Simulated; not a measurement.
# Al: energies, forces and stress near the listed structure, part 2 of 2

A set of self-consistent runs on Al under random distortions, swapped elements, distortions that keep the symmetry, to map its energy surface near the listed cell.

DFT PBE, scalar-relativistic, plane waves, PAW.

## Step 7: Changed: xc lda, occupations.method cold, occupations.width 0.025, ecutwfc left out

File input.yaml:

```yaml
crystal:
  lattice:
    - [-1.5229713204, 1.527617679, 1.5234645982]
    - [1.5430525003, -1.5594420528, 1.5753701518]
    - [1.5441981777, 1.5806689101, -1.555288972]
  atoms:
    - { symbol: Al, position: [0.0, 0.0, 0.0] }
kpoints:
  mp_grid: { grid: [16, 16, 16] }
hamiltonian:
  xc: lda
scf:
  occupations: { method: cold, width: 0.025 }
output:
  forces: true
  eigenvalues: true
  stress: true
```

The run is started by

```bash
$ dft run input.yaml --threads 1 --pin off --max-ram 1331MiB --backend cpu --events-out ev --progress --plain --runs-dir out
```

The log of the run:

```text
Warning: RAYON_NUM_THREADS=1 ignored (pool sized by the plan → 1); use --threads N
Engine: dft, x86_64-unknown-linux-gnu
Pseudopotentials: kind: paw
Pseudopotential: Al, paw, valence charge 3, recommended cutoff 420 eV (normal), Al.paw
Functional definition: SPW92
  exchange = slater_x
  correlation = pw_c
Crystal: 1 atoms, lattice volume = 14.865 Å³
Basis set: ecut = 420 eV, 321 PW (Γ)
Bands: 6, of which v1, the nominal top of the filled ones, is band 2 counted from 1 (1 counted from 0)
Symmetry: 2 space group operations
Space group: P-1 (ITA 2), of the structure as read, at distance tolerance 2.5e-5 Å
k-points: 2052 of 4096
Non-local potential: Al, projectors of the file, l = 0: 2, l = 1: 2, l = 2: 1
PAW form: soft (Blöchl's): semilocal exchange-correlation on the pseudo side does not see the compensation charge
PAW frozen core: Al, regenerated for the run's functional, and the local potential with it (the file was generated under x = pbe(κ = 0.804, μ = 0.2195149727645171), c = pbe(β = 0.06672455060314922))
PAW one-centre angular grid: Al, 110 points (default); XC on 64 Gauss nodes
Initial density: superposition of atomic densities (neutral atoms: chi_scale 0, normalization atom), corrected by the library's trained network
Initial wavefunctions: pseudopotential atomic-orbital guess
Functional: x = slater, c = lda
SCF iter   1: F=—  HF=-512.744066 eV  |F-HF|=—  |Δ(HF+E_count)|=         —  Δρ=3.18e-3  dr2=1.37e-3  ethr=1.77e-3  ⟨swp⟩=5.2  Hψ=113862  notcnv=0
preconditioner: auto → none  [metal: Δε(μ)=0.001 eV  Ē_g=14.058 eV  σ=0.025 eV  W_gap=0.02  n_scr=0 (ndim 8)  ℏωp=16.7 eV  f_vac=0.000  D(μ)=0.51/eV (n_scr^D=0)]
SCF iter   2: F=—  HF=-512.743603 eV  |F-HF|=—  |Δ(HF+E_count)|=   4.63e-4  S|Δr|=    0.00e0  Δρ=1.44e-3  dr2=2.75e-4  ethr=4.58e-5  ⟨swp⟩=1.8  Hψ=31012  notcnv=0  defer=432
SCF iter   3: F=—  HF=-512.743493 eV  |F-HF|=—  |Δ(HF+E_count)|=   1.09e-4  S|Δr|=    0.00e0  Δρ=3.41e-5  dr2=7.42e-8  ethr=9.17e-6  ⟨swp⟩=1.9  Hψ=13997  notcnv=0  defer=432
SCF iter   4: F=—  HF=-512.743494 eV  |F-HF|=—  |Δ(HF+E_count)|=   1.65e-7  S|Δr|=    0.00e0  Δρ=3.33e-6  dr2=4.47e-10  ethr=2.47e-9  ⟨swp⟩=5.2  Hψ=62442  notcnv=0
SCF iter   5: F=-512.743494 eV  HF=-512.743494 eV  |F-HF|=4.09e-12  |Δ(HF+E_count)|=  3.51e-10  S|Δr|=    0.00e0  Δρ=3.26e-7  dr2=4.90e-12  ethr=1.49e-11  ⟨swp⟩=1.0  Hψ=31844  notcnv=0
SCF 1 converged in 5 iterations: F = -512.743494 eV  dr2 = 4.90e-12
SCF converged after 5 iterations
Stability not checked: this state was not tested for a lower state beside it, because cold or Methfessel-Paxton smearing, or corrected tetrahedra, fill the levels in a way that the test cannot read (fill_not_monotonic; see scf.lower_state_search)
Free energy (F): -512.743494 eV
Harris-Foulkes:  -512.743494 eV  (|F-HF|=4.09e-12)
Internal energy: -512.743498 eV  (E = F + TS)
E sigma→0 (E₀):  -512.743495 eV
Entropy (-TS):   0.000005 eV (0.005 meV/atom)
Fermi energy:    8.863205 eV
--- Per-component energies (eV) ---
  E_band       = 12.560910
  E_kinetic    = 24.428529
  E_local      = 10.949486  (includes V_loc(G=0)·N_el)
  E_nonlocal   = 11.345947
  E_hartree    = 0.085910
  E_xc         = -40.046041
  E_vxc        = -30.175185  (∫ρ·V_xc dr)
  E_paw        = -443.448196  (= ΣΔE_a)
  E_vpaw       = -4.159683  (= ΣTr[D̂ρ^β])
  E_aug_tail   = -0.000004  (compensation charges beyond the density's cutoff)
  E_ewald      = -76.114846
  E_core_change = 0.055717  (= ΣΔE_core)
  E_smearing   = 0.000005  (= −TS)
  E_closure    = 0.000000  (closes the sum)
  Σ components = -512.743494   (vs F -512.743494, Δ=0.00e0)
--- Forces (eV/Å), atoms counted from 1 ---
  atom   1  Al     0.00000000     0.00000000     0.00000000
  max |Σ_I F_I| component: 0.00e0 eV/Å
--- Stress (GPa, compression-positive) ---
        7.770596       0.028951      -0.011086
        0.028951       7.562706       0.328483
       -0.011086       0.328483       7.579449
  P = ⅓ Tr σ = 7.6376 GPa (76.376 kbar)
--- Band table (eV; the first three rows and the last of 2052) ---
  k-point 0: bands = ["-2.9702", "22.2953", "22.5195", "22.7079", "24.4902", "24.6953"]
  k-point 1: bands = ["-2.8517", "21.0707", "21.8448", "22.0530", "24.3117", "25.1378"]
  k-point 2: bands = ["-2.4967", "18.5098", "20.8370", "21.0479", "23.2401", "24.2605"]
  k-point 2051: bands = ["10.7135", "10.9566", "11.0374", "11.6945", "11.7594", "15.5451"]
```

Wall time 32 s (1 thread of an x86-64 CPU, shared host); peak memory 0.54 GiB.

| run | ending | energy change | pressure (GPa) | gap (eV) | force (eV/Å) | cycles | time |
| --- | --- | --- | --- | --- | --- | --- | --- |
| step 6 | converged | - | 11.8 | 0.00 | 0.00 | 6 | 30 s |
| variant | converged | not comparable | 7.6 | 0.00 | 0.00 | 5 | 32 s |

After a change of functional the difference of the totals has no physical meaning; the pressure goes from 11.8 to 7.6 GPa. The smearing changed too.

## Step 8: Substitution of an element, cell strained: Al → B, first probe

What differs from the listed cell: B takes all sites of Al, and lengths are scaled by 0.817 as a first guess of the size; strain xx, yy, zz, yz, xz, xy = -1.2, -1.2, -1.2, +0.0, +0.0, +0.0 %.

File input.yaml:

```yaml
crystal:
  lattice:
    - [-1.2835158684, 1.2835158684, 1.2835158684]
    - [1.2835158684, -1.2835158684, 1.2835158684]
    - [1.2835158684, 1.2835158684, -1.2835158684]
  atoms:
    - { symbol: B, position: [0.0, 0.0, 0.0] }
basis:
  ecutwfc: 420
kpoints:
  mp_grid: { grid: [10, 10, 10] }
hamiltonian:
  xc: pbe
scf:
  occupations: { method: gaussian, width: 0.1 }
output:
  forces: true
  stress: true
  eigenvalues: true
```

The run is started by

```bash
$ dft run input.yaml --threads 1 --pin off --max-ram 1331MiB --backend cpu --events-out ev --progress --plain --runs-dir out
```

The log of the run (excerpt; [...] marks lines left out):

```text
[...]
SCF converged after 6 iterations
Free energy (F): -153.864451 eV
[...]
E sigma→0 (E₀):  -153.863375 eV
Entropy (-TS):   -0.002153 eV (-2.153 meV/atom)
Fermi energy:    8.797122 eV
[...]
--- Forces (eV/Å), atoms counted from 1 ---
  atom   1  B     -0.00000000    -0.00000000    -0.00000000
[...]
--- Stress (GPa, compression-positive) ---
      -32.873184       0.000000       0.000000
       -0.000000     -32.873184      -0.000000
        0.000000       0.000000     -32.873184
  P = ⅓ Tr σ = -32.8732 GPa (-328.732 kbar)
--- Band table (eV; the first three rows and the last of 47) ---
  k-point 0: bands = ["-5.9804", "20.7371", "20.7371", "20.7371", "37.4108", "37.4108"]
[...]
```

It took 1.4 s on 1 thread of an x86-64 CPU, shared host; peak memory 0.26 GiB.

## Step 9: Substitution of an element, cell strained: Al → B

input.yaml: that of step 8 with these lines changed.

```diff
@@ -10,3 +10,3 @@
 kpoints:
-  mp_grid: { grid: [10, 10, 10] }
+  mp_grid: { grid: [22, 22, 22] }
 hamiltonian:
```

The run is started by

```bash
$ dft run input.yaml --threads 1 --pin off --max-ram 1331MiB --backend cpu --events-out ev --progress --plain --runs-dir out
```

The log of the run (excerpt; [...] marks lines left out):

```text
Warning: RAYON_NUM_THREADS=1 ignored (pool sized by the plan → 1); use --threads N
[...]
[... 1 set-up line as earlier in the session ...]
Pseudopotential: B, paw, valence charge 3, recommended cutoff 420 eV (normal), B.paw
[... 1 set-up line as earlier in the session ...]
[...]
Crystal: 1 atoms, lattice volume = 8.458 Å³
Basis set: ecut = 420 eV, 177 PW (Γ), exchange–correlation on 30×30×30 points (8 copies of the dense FFT grid, shifted against one another)
Bands: 6, of which v1, the nominal top of the filled ones, is band 2 counted from 1 (1 counted from 0)
[... 1 set-up line as earlier in the session ...]
Space group: Im-3m (ITA 229), of the structure as read, at distance tolerance 2.0e-5 Å
k-points: 328 of 10648
[...]
SCF iter   1: F=—  HF=-153.861621 eV  |F-HF|=—  |Δ(HF+E_count)|=         —  Δρ=1.90e-3  dr2=1.80e-4  ethr=1.77e-3  ⟨swp⟩=4.4  Hψ=14436  notcnv=0
[...]
SCF iter   6: F=-153.861552 eV  HF=-153.861552 eV  |F-HF|=2.84e-13  |Δ(HF+E_count)|=  1.65e-11  Δρ=1.25e-7  dr2=9.10e-13  ethr=1.00e-12  ⟨swp⟩=2.0  Hψ=6451  notcnv=0
[...]
SCF converged after 6 iterations
Free energy (F): -153.861552 eV
[...]
E sigma→0 (E₀):  -153.860717 eV
Entropy (-TS):   -0.001670 eV (-1.670 meV/atom)
Fermi energy:    8.915551 eV
[...]
--- Forces (eV/Å), atoms counted from 1 ---
  atom   1  B     -0.00000000     0.00000000    -0.00000000
[...]
--- Stress (GPa, compression-positive) ---
      -35.273171       0.000000      -0.000000
        0.000000     -35.273171      -0.000000
       -0.000000      -0.000000     -35.273171
  P = ⅓ Tr σ = -35.2732 GPa (-352.732 kbar)
--- Band table (eV; the first three rows and the last of 328) ---
  k-point 0: bands = ["-5.9809", "20.7338", "20.7338", "20.7338", "37.4105", "37.4105"]
[...]
```

Wall time 3.9 s (1 thread of an x86-64 CPU, shared host); peak memory 0.29 GiB.

## Step 10: Changing settings: symmetry.detect false, mp_grid.grid [11, 11, 11]

input.yaml: that of step 9 with these lines changed.

```diff
@@ -7,2 +7,3 @@
     - { symbol: B, position: [0.0, 0.0, 0.0] }
+  symmetry: { detect: false }
 basis:
@@ -10,3 +11,3 @@
 kpoints:
-  mp_grid: { grid: [22, 22, 22] }
+  mp_grid: { grid: [11, 11, 11] }
 hamiltonian:
@@ -17,3 +18,3 @@
   forces: true
+  eigenvalues: true
   stress: true
-  eigenvalues: true
```

The run is started by

```bash
$ dft run input.yaml --threads 1 --pin off --max-ram 1331MiB --backend cpu --events-out ev --progress --plain --runs-dir out
```

The log of the run (excerpt; [...] marks lines left out):

```text
Warning: RAYON_NUM_THREADS=1 ignored (pool sized by the plan → 1); use --threads N
[...]
[... 3 set-up lines as earlier in the session ...]
[...]
Crystal: 1 atoms, lattice volume = 8.458 Å³
Basis set: ecut = 420 eV, 177 PW (Γ), exchange–correlation on 30×30×30 points (8 copies of the dense FFT grid, shifted against one another)
Bands: 6, of which v1, the nominal top of the filled ones, is band 2 counted from 1 (1 counted from 0)
Symmetry: 1 space group operations
k-points: 666 of 1331 (time reversal used)
[...]
SCF iter   1: F=—  HF=-153.853366 eV  |F-HF|=—  |Δ(HF+E_count)|=         —  Δρ=2.22e-3  dr2=2.51e-4  ethr=1.77e-3  ⟨swp⟩=4.5  Hψ=29485  notcnv=0
[...]
SCF iter   6: F=-153.853295 eV  HF=-153.853295 eV  |F-HF|=7.96e-13  |Δ(HF+E_count)|=  7.44e-11  Δρ=2.64e-7  dr2=4.00e-12  ethr=2.20e-11  ⟨swp⟩=2.0  Hψ=13404  notcnv=0
[...]
SCF converged after 6 iterations
Free energy (F): -153.853295 eV
[...]
E sigma→0 (E₀):  -153.852188 eV
Entropy (-TS):   -0.002213 eV (-2.213 meV/atom)
Fermi energy:    8.876209 eV
[...]
--- Forces (eV/Å), atoms counted from 1 ---
  atom   1  B     -0.00000000     0.00000000     0.00000000
[...]
--- Stress (GPa, compression-positive) ---
      -35.692903      -0.000000      -0.000001
       -0.000000     -35.692903       0.000001
       -0.000001       0.000001     -35.692903
  P = ⅓ Tr σ = -35.6929 GPa (-356.929 kbar)
--- Band table (eV; the first three rows and the last of 666) ---
  k-point 0: bands = ["-5.9815", "20.7315", "20.7315", "20.7315", "37.4110", "37.4110"]
[...]
```

Run time: 8.7 s. Hardware: 1 thread of an x86-64 CPU, shared host; peak memory 0.34 GiB.

| run | ending | energy change | pressure (GPa) | gap (eV) | force (eV/Å) | cycles | time |
| --- | --- | --- | --- | --- | --- | --- | --- |
| step 9 | converged | 0 | -35.3 | 0.00 | 0.00 | 6 | 3.9 s |
| variant | converged | +8.3 meV/atom | -35.7 | 0.00 | 0.00 | 6 | 8.7 s |

Changing the use of symmetry and k-point mesh moves the energy by +8.3 meV/atom, and the pressure goes from -35.3 to -35.7 GPa. Sampling errors of the energy have no fixed sign. Of the settings changed, the mesh is the one that moves energies this far. Cost: 8.7 s against 3.9 s. The variant is not converged in its settings.

## Step 11: Summary of results

What follows sums up all 2 parts.

```
step                                               case  energy (meV/atom)  pressure (GPa)  largest force (eV/Å)  gap on the mesh (eV)
   3        one element swapped, cell strained: Al → Ga                n/a            19.0                  0.00                  0.00
   4               a distortion that keeps the symmetry               +0.0            -3.4                  0.00                  0.00
   6                 a random distortion, cell strained             +63.5*            11.8                  0.00                  0.00
   9  substitution of an element, cell strained: Al → B                n/a           -35.3                  0.00                  0.00
```

Energies are counted from step 4, with the smearing taken to zero; a star marks another k mesh, which can shift energies by itself, so starred rows don't rank against the others. Other atoms or functionals have another zero of energy (n/a). A gap of 0.00 means none on the mesh at this level.

With one atom in the cell, moving it shifts the whole crystal, so no force arises from that. The distorted cells of the listed formula and level show no gap on the mesh.
